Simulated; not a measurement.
**Cu on Pd (Palladium) (111)**

The task, for Pd (Palladium): cut and relax a (111) slab, then compare the adsorption sites of Cu.

Program: an electronic-structure code. Level of theory: DFT PBE+D3(BJ), scalar-relativistic, plane waves, PAW. These are calculated values, not measurements.

1 further run of the same task is left out (set aside as unsound or not needed).

## (1) The structure to begin with

Symmetry: Fm-3m, No. 225, cubic system. The conventional cell has a = 3.889 Å, b = 3.889 Å, c = 3.889 Å, α = 90.00°, β = 90.00°, γ = 90.00°. Around Pd (site symmetry m-3m) lie 12 Pd at 2.75 Å.

As a file:

```
CELL_PARAMETERS angstrom
0.00000 1.94474 1.94474
1.94474 0.00000 1.94474
1.94474 1.94474 0.00000
ATOMIC_POSITIONS crystal
Pd 0.00000 0.00000 0.00000
```

This cell was relaxed beforehand with the same method: volume 14.71 Å³/atom, gap on the mesh none (metal).

## (2) Cutting the slab

Planes are indexed in the bulk's conventional cell (Fm-3m (No. 225)), a = 3.889 Å, b = 3.889 Å, c = 3.889 Å, α = 90.00°, β = 90.00°, γ = 90.00°.

A (111) slab, 6.7 Å thick as cut, with 17 Å of vacuum; its outer planes are Pd (top) and Pd (bottom).

The slab as cut. Layers, bottom to top:

```tsv
plane	atoms per cell	height over the lowest (Å)
1	Pd	0.00
2	Pd	2.25
3	Pd	4.49
4	Pd	6.74
```

## (3) The clean surface, relaxed

File input.yaml:

```yaml
crystal:
  lattice:
    - [2.75027239, 0.0, 0.0]
    - [-1.375136195, 2.3818057571, 0.0]
    - [0.0, 0.0, 23.7367640092]
  atoms:
    - { symbol: Pd, position: [0.6666666667, 0.3333333333, 0.3580943045] }
    - { symbol: Pd, position: [0.3333333333, 0.6666666667, 0.4526981015] }
    - { symbol: Pd, position: [0.0, 0.0, 0.5473018985] }
    - { symbol: Pd, position: [0.6666666667, 0.3333333333, 0.6419056955] }
basis:
  ecutwfc: 420
kpoints:
  mp_grid: { grid: [12, 12, 1] }
hamiltonian:
  xc: pbe
  dispersion: d3bj
scf:
  occupations: { method: gaussian, width: 0.1 }
output:
  forces: true
  eigenvalues: true
relax:
  adjacent_minimum: "off"
  f_tol: 0.03
  max_steps: 70
  constraints: [{ sites: [0, 1] }]
efield:
  axis: 3
  dipole_correction: true
```

On the command line:

```sh
> dft run input.yaml --threads 2 --pin off --max-ram 5120MiB --backend cpu --events-out ev --progress --plain --runs-dir out
```

The log of the run:

```text
Warning: RAYON_NUM_THREADS=2 ignored (pool sized by the plan → 2); use --threads N
Engine: dft, aarch64-unknown-linux-gnu
Pseudopotentials: kind: paw
Pseudopotential: Pd, paw, valence charge 18, recommended cutoff 420 eV (normal), Pd.paw
Functional definition: PBE
  parameter kappa = 0.804
  parameter beta = 0.06672455060314922
  exchange = pbe_x(kappa = kappa, mu = beta*pi^2/3)
  correlation = pbe_c(beta = beta)
Crystal: 4 atoms, lattice volume = 155.490 Å³
Basis set: ecut = 420 eV, 3037 PW (Γ), exchange–correlation on 40×40×320 points (8 copies of the dense FFT grid, shifted against one another)
Bands: 44, of which v1, the nominal top of the filled ones, is band 36 counted from 1 (35 counted from 0)
Symmetry: 6 space group operations
k-points: 19 of 144 (time reversal used)
Non-local potential: Pd, projectors of the file, l = 0: 2, l = 1: 2, l = 2: 2, l = 3: 1
PAW form: soft (Blöchl's): semilocal exchange-correlation on the pseudo side does not see the compensation charge
PAW one-centre angular grid: Pd, 590 points (default); XC on 64 Gauss nodes
Initial density: superposition of atomic densities (neutral atoms: chi_scale 0, normalization atom), corrected by the library's trained network
Initial wavefunctions: pseudopotential atomic-orbital guess
Functional: x = pbe(κ = 0.804, μ = 0.2195149727645171), c = pbe(β = 0.06672455060314922)
SCF iter   1: F=—  HF=-27892.330720 eV  |F-HF|=—  |Δ(HF+E_count)|=         —  Δρ=1.20e-2  dr2=1.39e0  ethr=1.77e-3  p=0.000 e·Å  D=8.87e-14 V/Å  ΔV_dip=-0.00 eV  dr2_dipole=3.43e-7  V_vac-E_F(+/−)=4.93/4.93 eV  ⟨swp⟩=9.1  Hψ=3771  notcnv=0  defer=5
efield: sawtooth ramp at fractional position 0.9500 (placed from the atoms, in the widest stretch of the axis that holds none; the zero of the levels goes with the place), width 0.1000; the density the first Hamiltonian is built on has a dipole p = 0.000 e·Å; the dipole correction subtracts the counter field D = 8.87e-14 V/Å, which shifts the + side's vacuum level by -0.00 eV against the − side's; the planar-averaged density in the ramp window peaks in size at 3.9e-5 e/Å³
preconditioner: auto → LDOS  [metal: Δε(μ)=0.018 eV  Ē_g=7.344 eV  σ=0.100 eV  W_gap=0.10  n_scr=18 (ndim 8)  ℏωp=18.8 eV  f_vac=0.576  D(μ)=9.82/eV (n_scr^D=114)  β→1.0]
SCF iter   2: F=—  HF=-27892.309670 eV  |F-HF|=—  |Δ(HF+E_count)|=   2.10e-2  Δρ=8.53e-3  dr2=2.16e-1  ethr=1.77e-3  p=-0.000 e·Å  D=-6.23e-5 V/Å  ΔV_dip=0.00 eV  dr2_dipole=6.52e-7  V_vac-E_F(+/−)=5.32/5.32 eV  ⟨swp⟩=2.2  Hψ=1046  notcnv=0  defer=43
SCF iter   3: F=—  HF=-27892.301953 eV  |F-HF|=—  |Δ(HF+E_count)|=   7.72e-3  Δρ=3.46e-3  dr2=1.74e-1  ethr=3.01e-4  p=0.000 e·Å  D=6.53e-7 V/Å  ΔV_dip=-0.00 eV  dr2_dipole=3.08e-7  V_vac-E_F(+/−)=5.18/5.18 eV  ⟨swp⟩=2.4  Hψ=1069  notcnv=0  defer=46
SCF iter   4: F=—  HF=-27892.296684 eV  |F-HF|=—  |Δ(HF+E_count)|=   5.27e-3  Δρ=1.20e-3  dr2=3.36e-3  ethr=2.41e-4  p=-0.000 e·Å  D=-3.36e-5 V/Å  ΔV_dip=0.00 eV  dr2_dipole=9.69e-9  V_vac-E_F(+/−)=5.29/5.28 eV  ⟨swp⟩=1.5  Hψ=809  notcnv=0  defer=46
SCF iter   5: F=—  HF=-27892.297264 eV  |F-HF|=—  |Δ(HF+E_count)|=   5.80e-4  Δρ=2.85e-4  dr2=6.08e-5  ethr=4.67e-6  p=0.000 e·Å  D=2.75e-5 V/Å  ΔV_dip=-0.00 eV  dr2_dipole=6.45e-10  V_vac-E_F(+/−)=5.28/5.28 eV  ⟨swp⟩=2.1  Hψ=1140  notcnv=0  defer=41
SCF iter   6: F=-27892.297309 eV  HF=-27892.297307 eV  |F-HF|=1.97e-6  |Δ(HF+E_count)|=   4.36e-5  Δρ=4.13e-5  dr2=3.28e-6  ethr=3.12e-8  p=-0.000 e·Å  D=-1.55e-5 V/Å  ΔV_dip=0.00 eV  dr2_dipole=1.83e-10  V_vac-E_F(+/−)=5.27/5.27 eV  ⟨swp⟩=14.8  Hψ=4193  notcnv=0
SCF 1 converged in 6 iterations: F = -27892.297309 eV  dr2 = 3.28e-6
relax step   1: F+E_penalty+E_count = -27892.29730922 eV  Δ(F+E_penalty+E_count) = +0.000e0 eV  max|allowed force component| = 1.669e-1 eV/Å  Δτ_max = 0.0000 Å  (6 SCF iters, dr2 threshold 2.25e-5 eV, accepted)
Initial density: handed on by an earlier stage of this run
Initial wavefunctions: those handed on with the density
iter 1 solved again at ethr=5.44e-5 eV; its pass at ethr=3.10e-3 eV (dr2=3.92e-2 eV) is discarded
SCF iter   1: F=—  HF=-27892.300601 eV  |F-HF|=—  |Δ(HF+E_count)|=         —  Δρ=2.68e-3  dr2=4.16e-2  ethr=5.44e-5  p=-0.000 e·Å  D=-1.59e-5 V/Å  ΔV_dip=0.00 eV  dr2_dipole=1.09e-2  V_vac-E_F(+/−)=5.28/5.28 eV  ⟨swp⟩=1.6  Hψ=2318  notcnv=0  defer=46
efield: sawtooth ramp at fractional position 0.9500 (handed on by an earlier solve), width 0.1000; the density the first Hamiltonian is built on has a dipole p = -0.000 e·Å; the dipole correction subtracts the counter field D = -1.59e-5 V/Å, which shifts the + side's vacuum level by +0.00 eV against the − side's; the planar-averaged density in the ramp window peaks in size at 5.5e-6 e/Å³
preconditioner: auto → LDOS  [metal: Δε(μ)=0.024 eV  Ē_g=7.467 eV  σ=0.100 eV  W_gap=0.13  n_scr=18 (ndim 8)  ℏωp=18.8 eV  f_vac=0.575  D(μ)=10.13/eV (n_scr^D=126)  β→1.0]
SCF iter   2: F=—  HF=-27892.302227 eV  |F-HF|=—  |Δ(HF+E_count)|=   1.63e-3  Δρ=2.09e-3  dr2=2.21e-2  ethr=5.44e-5  p=0.002 e·Å  D=2.72e-3 V/Å  ΔV_dip=-0.06 eV  dr2_dipole=4.56e-3  V_vac-E_F(+/−)=5.20/5.27 eV  ⟨swp⟩=2.1  Hψ=1260  notcnv=0  defer=46
SCF iter   3: F=—  HF=-27892.298751 eV  |F-HF|=—  |Δ(HF+E_count)|=   3.48e-3  Δρ=5.24e-4  dr2=4.87e-3  ethr=3.08e-5  p=0.000 e·Å  D=3.29e-4 V/Å  ΔV_dip=-0.01 eV  dr2_dipole=2.07e-3  V_vac-E_F(+/−)=5.26/5.27 eV  ⟨swp⟩=2.0  Hψ=1165  notcnv=0  defer=46
SCF iter   4: F=—  HF=-27892.298720 eV  |F-HF|=—  |Δ(HF+E_count)|=   3.09e-5  Δρ=4.09e-4  dr2=5.19e-4  ethr=6.77e-6  p=-0.000 e·Å  D=-4.92e-4 V/Å  ΔV_dip=0.01 eV  dr2_dipole=6.82e-5  V_vac-E_F(+/−)=5.28/5.27 eV  ⟨swp⟩=2.1  Hψ=980  notcnv=0  defer=46
SCF iter   5: F=—  HF=-27892.298629 eV  |F-HF|=—  |Δ(HF+E_count)|=   9.19e-5  Δρ=1.15e-4  dr2=6.77e-5  ethr=7.21e-7  p=-0.000 e·Å  D=-5.60e-4 V/Å  ΔV_dip=0.01 eV  dr2_dipole=1.07e-5  V_vac-E_F(+/−)=5.28/5.27 eV  ⟨swp⟩=2.0  Hψ=1188  notcnv=0  defer=46
SCF iter   6: F=—  HF=-27892.298634 eV  |F-HF|=—  |Δ(HF+E_count)|=   5.53e-6  Δρ=5.95e-5  dr2=1.21e-5  ethr=9.40e-8  p=-0.001 e·Å  D=-6.02e-4 V/Å  ΔV_dip=0.01 eV  dr2_dipole=5.74e-9  V_vac-E_F(+/−)=5.28/5.27 eV  ⟨swp⟩=2.2  Hψ=1172  notcnv=0  defer=46
SCF iter   7: F=—  HF=-27892.298634 eV  |F-HF|=—  |Δ(HF+E_count)|=   3.48e-7  Δρ=2.97e-5  dr2=6.11e-6  ethr=1.68e-8  p=-0.000 e·Å  D=-5.60e-4 V/Å  ΔV_dip=0.01 eV  dr2_dipole=8.75e-9  V_vac-E_F(+/−)=5.28/5.27 eV  ⟨swp⟩=1.9  Hψ=955  notcnv=0  defer=46
SCF iter   8: F=—  HF=-27892.298635 eV  |F-HF|=—  |Δ(HF+E_count)|=   5.94e-8  Δρ=1.66e-5  dr2=1.82e-6  ethr=8.48e-9  p=-0.000 e·Å  D=-5.35e-4 V/Å  ΔV_dip=0.01 eV  dr2_dipole=1.74e-9  V_vac-E_F(+/−)=5.28/5.27 eV  ⟨swp⟩=1.4  Hψ=839  notcnv=0  defer=46
iter 9 did not close the SCF: its close was put off until two iterations running show no level that it waits for move by more than its bar (scf_convergence_deferred on its scf_iter line)
SCF iter   9: F=-27892.298635 eV  HF=-27892.298635 eV  |F-HF|=2.55e-8  |Δ(HF+E_count)|=   2.11e-7  Δρ=4.84e-6  dr2=1.21e-7  ethr=2.42e-9  p=-0.000 e·Å  D=-5.39e-4 V/Å  ΔV_dip=0.01 eV  dr2_dipole=5.77e-9  V_vac-E_F(+/−)=5.28/5.27 eV  ⟨swp⟩=12.6  Hψ=3290  notcnv=0
iter 10 did not close the SCF: its close was put off until two iterations running show no level that it waits for move by more than its bar (scf_convergence_deferred on its scf_iter line)
SCF iter  10: F=-27892.298635 eV  HF=-27892.298635 eV  |F-HF|=7.03e-9  |Δ(HF+E_count)|=   6.44e-8  Δρ=1.64e-6  dr2=9.22e-9  ethr=1.68e-10  p=-0.000 e·Å  D=-5.47e-4 V/Å  ΔV_dip=0.01 eV  dr2_dipole=6.49e-10  V_vac-E_F(+/−)=5.28/5.27 eV  ⟨swp⟩=3.8  Hψ=2574  notcnv=0
SCF iter  11: F=-27892.298635 eV  HF=-27892.298635 eV  |F-HF|=2.60e-9  |Δ(HF+E_count)|=   1.05e-8  Δρ=8.34e-7  dr2=2.93e-9  ethr=1.28e-11  p=-0.000 e·Å  D=-5.48e-4 V/Å  ΔV_dip=0.01 eV  dr2_dipole=1.85e-12  V_vac-E_F(+/−)=5.28/5.27 eV  ⟨swp⟩=3.1  Hψ=2046  notcnv=0
SCF 2 converged in 11 iterations: F = -27892.298635 eV  dr2 = 2.93e-9
relax step   2: F+E_penalty+E_count = -27892.29863479 eV  Δ(F+E_penalty+E_count) = -1.326e-3 eV  max|allowed force component| = 9.331e-2 eV/Å  Δτ_max = 0.0338 Å  (11 SCF iters, dr2 threshold 1.74e-6 eV, accepted)
SCF iter   1: F=—  HF=-27892.299458 eV  |F-HF|=—  |Δ(HF+E_count)|=         —  Δρ=1.02e-3  dr2=7.09e-3  ethr=7.44e-5  p=-0.000 e·Å  D=-5.47e-4 V/Å  ΔV_dip=0.01 eV  dr2_dipole=2.01e-3  V_vac-E_F(+/−)=5.28/5.27 eV  ⟨swp⟩=2.1  Hψ=1507  notcnv=0  defer=46
efield: sawtooth ramp at fractional position 0.9500 (handed on by an earlier solve), width 0.1000; the density the first Hamiltonian is built on has a dipole p = -0.000 e·Å; the dipole correction subtracts the counter field D = -5.47e-4 V/Å, which shifts the + side's vacuum level by +0.01 eV against the − side's; the planar-averaged density in the ramp window peaks in size at 3.3e-6 e/Å³
preconditioner: auto → LDOS  [metal: Δε(μ)=0.003 eV  Ē_g=7.426 eV  σ=0.100 eV  W_gap=0.02  n_scr=18 (ndim 8)  ℏωp=18.8 eV  f_vac=0.575  D(μ)=10.16/eV (n_scr^D=126)  β→1.0]
SCF iter   2: F=—  HF=-27892.299647 eV  |F-HF|=—  |Δ(HF+E_count)|=   1.88e-4  Δρ=7.48e-4  dr2=3.04e-3  ethr=9.85e-6  p=-0.001 e·Å  D=-1.52e-3 V/Å  ΔV_dip=0.04 eV  dr2_dipole=6.67e-4  V_vac-E_F(+/−)=5.31/5.27 eV  ⟨swp⟩=2.0  Hψ=1356  notcnv=0  defer=46
SCF iter   3: F=—  HF=-27892.299204 eV  |F-HF|=—  |Δ(HF+E_count)|=   4.43e-4  Δρ=2.01e-4  dr2=7.19e-4  ethr=4.22e-6  p=-0.001 e·Å  D=-6.38e-4 V/Å  ΔV_dip=0.02 eV  dr2_dipole=2.93e-4  V_vac-E_F(+/−)=5.29/5.27 eV  ⟨swp⟩=2.0  Hψ=1118  notcnv=0  defer=46
SCF iter   4: F=—  HF=-27892.299199 eV  |F-HF|=—  |Δ(HF+E_count)|=   4.73e-6  Δρ=1.51e-4  dr2=1.03e-4  ethr=9.99e-7  p=-0.000 e·Å  D=-3.78e-4 V/Å  ΔV_dip=0.01 eV  dr2_dipole=2.40e-5  V_vac-E_F(+/−)=5.28/5.27 eV  ⟨swp⟩=1.8  Hψ=856  notcnv=0  defer=46
SCF iter   5: F=—  HF=-27892.299184 eV  |F-HF|=—  |Δ(HF+E_count)|=   1.50e-5  Δρ=5.39e-5  dr2=1.71e-5  ethr=1.43e-7  p=-0.000 e·Å  D=-3.31e-4 V/Å  ΔV_dip=0.01 eV  dr2_dipole=2.58e-6  V_vac-E_F(+/−)=5.28/5.27 eV  ⟨swp⟩=1.9  Hψ=1119  notcnv=0  defer=46
SCF iter   6: F=—  HF=-27892.299210 eV  |F-HF|=—  |Δ(HF+E_count)|=   2.59e-5  Δρ=3.02e-5  dr2=3.36e-6  ethr=2.37e-8  p=-0.000 e·Å  D=-3.15e-4 V/Å  ΔV_dip=0.01 eV  dr2_dipole=1.43e-8  V_vac-E_F(+/−)=5.28/5.27 eV  ⟨swp⟩=2.2  Hψ=1184  notcnv=0  defer=46
SCF iter   7: F=—  HF=-27892.299210 eV  |F-HF|=—  |Δ(HF+E_count)|=   1.19e-7  Δρ=1.30e-5  dr2=1.09e-6  ethr=4.67e-9  p=-0.000 e·Å  D=-3.36e-4 V/Å  ΔV_dip=0.01 eV  dr2_dipole=3.20e-9  V_vac-E_F(+/−)=5.28/5.27 eV  ⟨swp⟩=2.0  Hψ=1146  notcnv=0  defer=46
SCF iter   8: F=—  HF=-27892.299210 eV  |F-HF|=—  |Δ(HF+E_count)|=   1.01e-7  Δρ=6.76e-6  dr2=2.19e-7  ethr=1.52e-9  p=-0.000 e·Å  D=-3.48e-4 V/Å  ΔV_dip=0.01 eV  dr2_dipole=4.96e-9  V_vac-E_F(+/−)=5.28/5.27 eV  ⟨swp⟩=1.4  Hψ=866  notcnv=0  defer=46
iter 9 did not close the SCF: its close was put off until two iterations running show no level that it waits for move by more than its bar (scf_convergence_deferred on its scf_iter line)
SCF iter   9: F=-27892.299210 eV  HF=-27892.299210 eV  |F-HF|=1.52e-8  |Δ(HF+E_count)|=   1.89e-8  Δρ=2.58e-6  dr2=1.52e-8  ethr=1.39e-10  p=-0.000 e·Å  D=-3.44e-4 V/Å  ΔV_dip=0.01 eV  dr2_dipole=4.49e-11  V_vac-E_F(+/−)=5.28/5.27 eV  ⟨swp⟩=12.3  Hψ=3718  notcnv=0
iter 10 did not close the SCF: its close was put off until two iterations running show no level that it waits for move by more than its bar (scf_convergence_deferred on its scf_iter line)
SCF iter  10: F=-27892.299210 eV  HF=-27892.299210 eV  |F-HF|=1.62e-9  |Δ(HF+E_count)|=   2.28e-8  Δρ=8.82e-7  dr2=2.56e-9  ethr=2.11e-11  p=-0.000 e·Å  D=-3.40e-4 V/Å  ΔV_dip=0.01 eV  dr2_dipole=9.40e-11  V_vac-E_F(+/−)=5.28/5.27 eV  ⟨swp⟩=4.2  Hψ=2956  notcnv=0
SCF iter  11: F=-27892.299210 eV  HF=-27892.299210 eV  |F-HF|=1.06e-9  |Δ(HF+E_count)|=   1.90e-9  Δρ=4.39e-7  dr2=9.02e-10  ethr=3.55e-12  p=-0.000 e·Å  D=-3.40e-4 V/Å  ΔV_dip=0.01 eV  dr2_dipole=6.30e-13  V_vac-E_F(+/−)=5.28/5.27 eV  ⟨swp⟩=2.5  Hψ=2410  notcnv=0
SCF 3 converged in 11 iterations: F = -27892.299210 eV  dr2 = 9.02e-10
relax step   3: F+E_penalty+E_count = -27892.29921022 eV  Δ(F+E_penalty+E_count) = -5.754e-4 eV  max|allowed force component| = 3.060e-3 eV/Å  Δτ_max = 0.0120 Å  (11 SCF iters, accepted)
SCF converged after 11 iterations
Free energy (F): -27892.299210 eV
Harris-Foulkes:  -27892.299210 eV  (|F-HF|=1.06e-9)
Internal energy: -27892.248497 eV  (E = F + TS)
E sigma→0 (E₀):  -27892.273854 eV
Entropy (-TS):   -0.050713 eV (-12.678 meV/atom)
Fermi energy:    4.234671 eV
Dipole field:    D = -0.000339 V/Å  (p = -0.000291 e·Å, saw-weighted, corrected)
Work function:   Φ+ = 5.2782 eV   Φ− = 5.2702 eV
Levels:          The Fermi level and band energies are counted from a zero that moves with the ramp; work functions are not
--- Per-component energies (eV) ---
  E_band       = -1650.605548
  E_kinetic    = 2054.159865
  E_local      = -119161.207022  (includes V_loc(G=0)·N_el)
  E_nonlocal   = 869.469602
  E_hartree    = 58375.043604
  E_xc         = -673.230893
  E_vxc        = -844.375039  (∫ρ·V_xc dr)
  E_paw        = -15001.541866  (= ΣΔE_a)
  E_vpaw       = -1318.743300  (= ΣTr[D̂ρ^β])
  E_aug_tail   = 0.000907  (compensation charges beyond the density's cutoff)
  E_efield     = 0.000000  (sawtooth field / dipole correction)
  E_vefield    = 0.000110  (∫n·V_field dr)
  E_ewald      = 45647.057441
  E_disp       = -2.000133  (pairwise vdW)
  E_smearing   = -0.050713  (= −TS)
  E_closure    = 0.000000  (closes the sum)
  Σ components = -27892.299210   (vs F -27892.299210, Δ=0.00e0)
--- Forces (eV/Å), atoms counted from 1 ---
  atom   1  Pd    -0.00000000    -0.00000000    -0.14398194
  atom   2  Pd     0.00000000    -0.00000000     0.14372902
  atom   3  Pd     0.00000000     0.00000000    -0.00280851
  atom   4  Pd     0.00000000     0.00000000     0.00306008
  max |Σ_I F_I| component: 1.34e-6 eV/Å
--- Band table (eV; the first three rows and the last of 19) ---
  k-point 0: bands = ["-79.8781", "-79.8469", "-79.4815", "-79.4616", "-45.7118", "-45.5071", "-45.4343", "-45.4343", "-45.4021", "-45.4021", "-45.1300", "-45.1300", "-45.1129", "-45.1129", "-45.0214", "-44.9957", "-2.3982", "-1.3137", "-0.8125", "-0.6300", "1.4011", "1.4887", "1.4887", "1.5720", "1.5779", "1.5779", "1.8680", "1.8680", "1.9499", "1.9499", "2.5851", "3.0513", "3.0513", "3.3168", "3.3168", "3.8498", "3.8498", "4.1833", "4.1833", "4.6964", "5.6794", "9.3662", "9.4900", "10.4572"]
  k-point 1: bands = ["-79.8753", "-79.8448", "-79.4790", "-79.4591", "-45.7061", "-45.5119", "-45.4508", "-45.4403", "-45.4236", "-45.4067", "-45.1510", "-45.1352", "-45.1339", "-45.1181", "-45.0192", "-44.9936", "-2.1790", "-1.1042", "-0.6394", "-0.4339", "1.2691", "1.3660", "1.3897", "1.6311", "1.6866", "1.7406", "1.7746", "1.8836", "1.9989", "2.0856", "2.2850", "2.9653", "2.9797", "3.3283", "3.3494", "3.5089", "3.8458", "3.9323", "4.1916", "5.2944", "6.4256", "9.5602", "9.6653", "10.6518"]
  k-point 2: bands = ["-79.8674", "-79.8391", "-79.4724", "-79.4524", "-45.6909", "-45.5425", "-45.4851", "-45.4745", "-45.4567", "-45.4193", "-45.2077", "-45.1909", "-45.1492", "-45.1322", "-45.0135", "-44.9880", "-1.5851", "-0.5896", "-0.2328", "0.0399", "0.8884", "1.1296", "1.1595", "1.6589", "1.6740", "1.8675", "1.9238", "2.0063", "2.0329", "2.3489", "2.4615", "2.6553", "2.8923", "2.9103", "3.2831", "3.3223", "3.8321", "4.2107", "4.4287", "6.2580", "7.7420", "10.1426", "10.1807", "11.2364"]
  k-point 18: bands = ["-79.8276", "-79.8140", "-79.4403", "-79.4203", "-45.6749", "-45.6744", "-45.6703", "-45.6129", "-45.5384", "-45.5222", "-45.3493", "-45.3370", "-45.3320", "-45.3213", "-44.9886", "-44.9619", "0.1511", "0.1939", "0.2027", "0.6288", "0.6580", "0.8916", "0.9965", "1.5313", "1.5430", "1.9937", "2.0014", "2.0203", "2.0339", "2.7822", "3.0229", "3.0434", "3.7371", "3.9949", "4.0178", "4.0225", "10.5591", "10.7511", "10.7549", "11.4929", "11.4951", "12.1988", "13.2192", "13.2682"]
--- Relaxed structure (3 steps of the walk, 3 accepted, 0 SCFs on fresh bases) ---
  F+E_penalty+E_count = -27892.29921022 eV   max|allowed force component| = 3.060e-3 eV/Å
  atoms:
    - { symbol: Pd, position: [0.6666666666666666, 0.3333333333333333, 0.35809430449999996] }
    - { symbol: Pd, position: [0.3333333333333333, 0.6666666666666667, 0.45269810149999995] }
    - { symbol: Pd, position: [-2.3230191027822737e-17, -1.850371707600888e-17, 0.5471445022706279] }
    - { symbol: Pd, position: [0.6666666666666666, 0.3333333333333333, 0.6428243332667749] }
```

Wall time 38 s (2 threads of Arm Neoverse N1, shared host); peak memory 0.42 GiB.

Relaxation path:

```
step  energy from step 1 (eV/cell)  largest force component (eV/Å)
   1                        0.0000                          0.1669
   2                       -0.0013                          0.0933
   3                       -0.0019                          0.0031
```

Step 1 is the start.

A dipole layer in the vacuum cancels the field that periodic copies would set up if the slab's two faces differ.

Atoms 1, 2, counted from 1, stay fixed.

This gives work function 5.28 eV.

Plane-averaged electrostatic potential energy of an electron across the slab, counted from the Fermi level:

(z (Å), V (eV)): (2.67, 5.27), (2.97, 5.27), (3.56, 5.27), (3.86, 5.27), (4.15, 5.27), (4.45, 5.27), (5.04, 5.27), (5.34, 5.26), (5.64, 5.25), (5.93, 5.22), (6.53, 5.02), (6.82, 4.71), (7.12, 4.00), (7.42, 2.35), (8.01, -10.03), (8.31, -16.87), (8.60, -18.01), (9.20, -4.56), (9.49, 0.51), (9.79, 0.04), (10.09, -5.88), (10.68, -18.48), (10.98, -16.33), (11.27, -9.28), (11.57, -2.00), (12.17, -2.07), (12.46, -9.37), (12.76, -16.39), (13.06, -18.45), (13.65, -5.74), (13.95, 0.19), (14.24, 0.79), (14.54, -3.96), (15.13, -17.77), (15.43, -17.20), (15.73, -10.59), (16.32, 2.18), (16.62, 3.94), (16.91, 4.69), (17.21, 5.02), (17.80, 5.23), (18.10, 5.26), (18.40, 5.27), (18.69, 5.27), (19.29, 5.28), (19.58, 5.28), (19.88, 5.28), (20.18, 5.28), (20.77, 5.28), (21.07, 5.28)

[end of part 1 of 4]
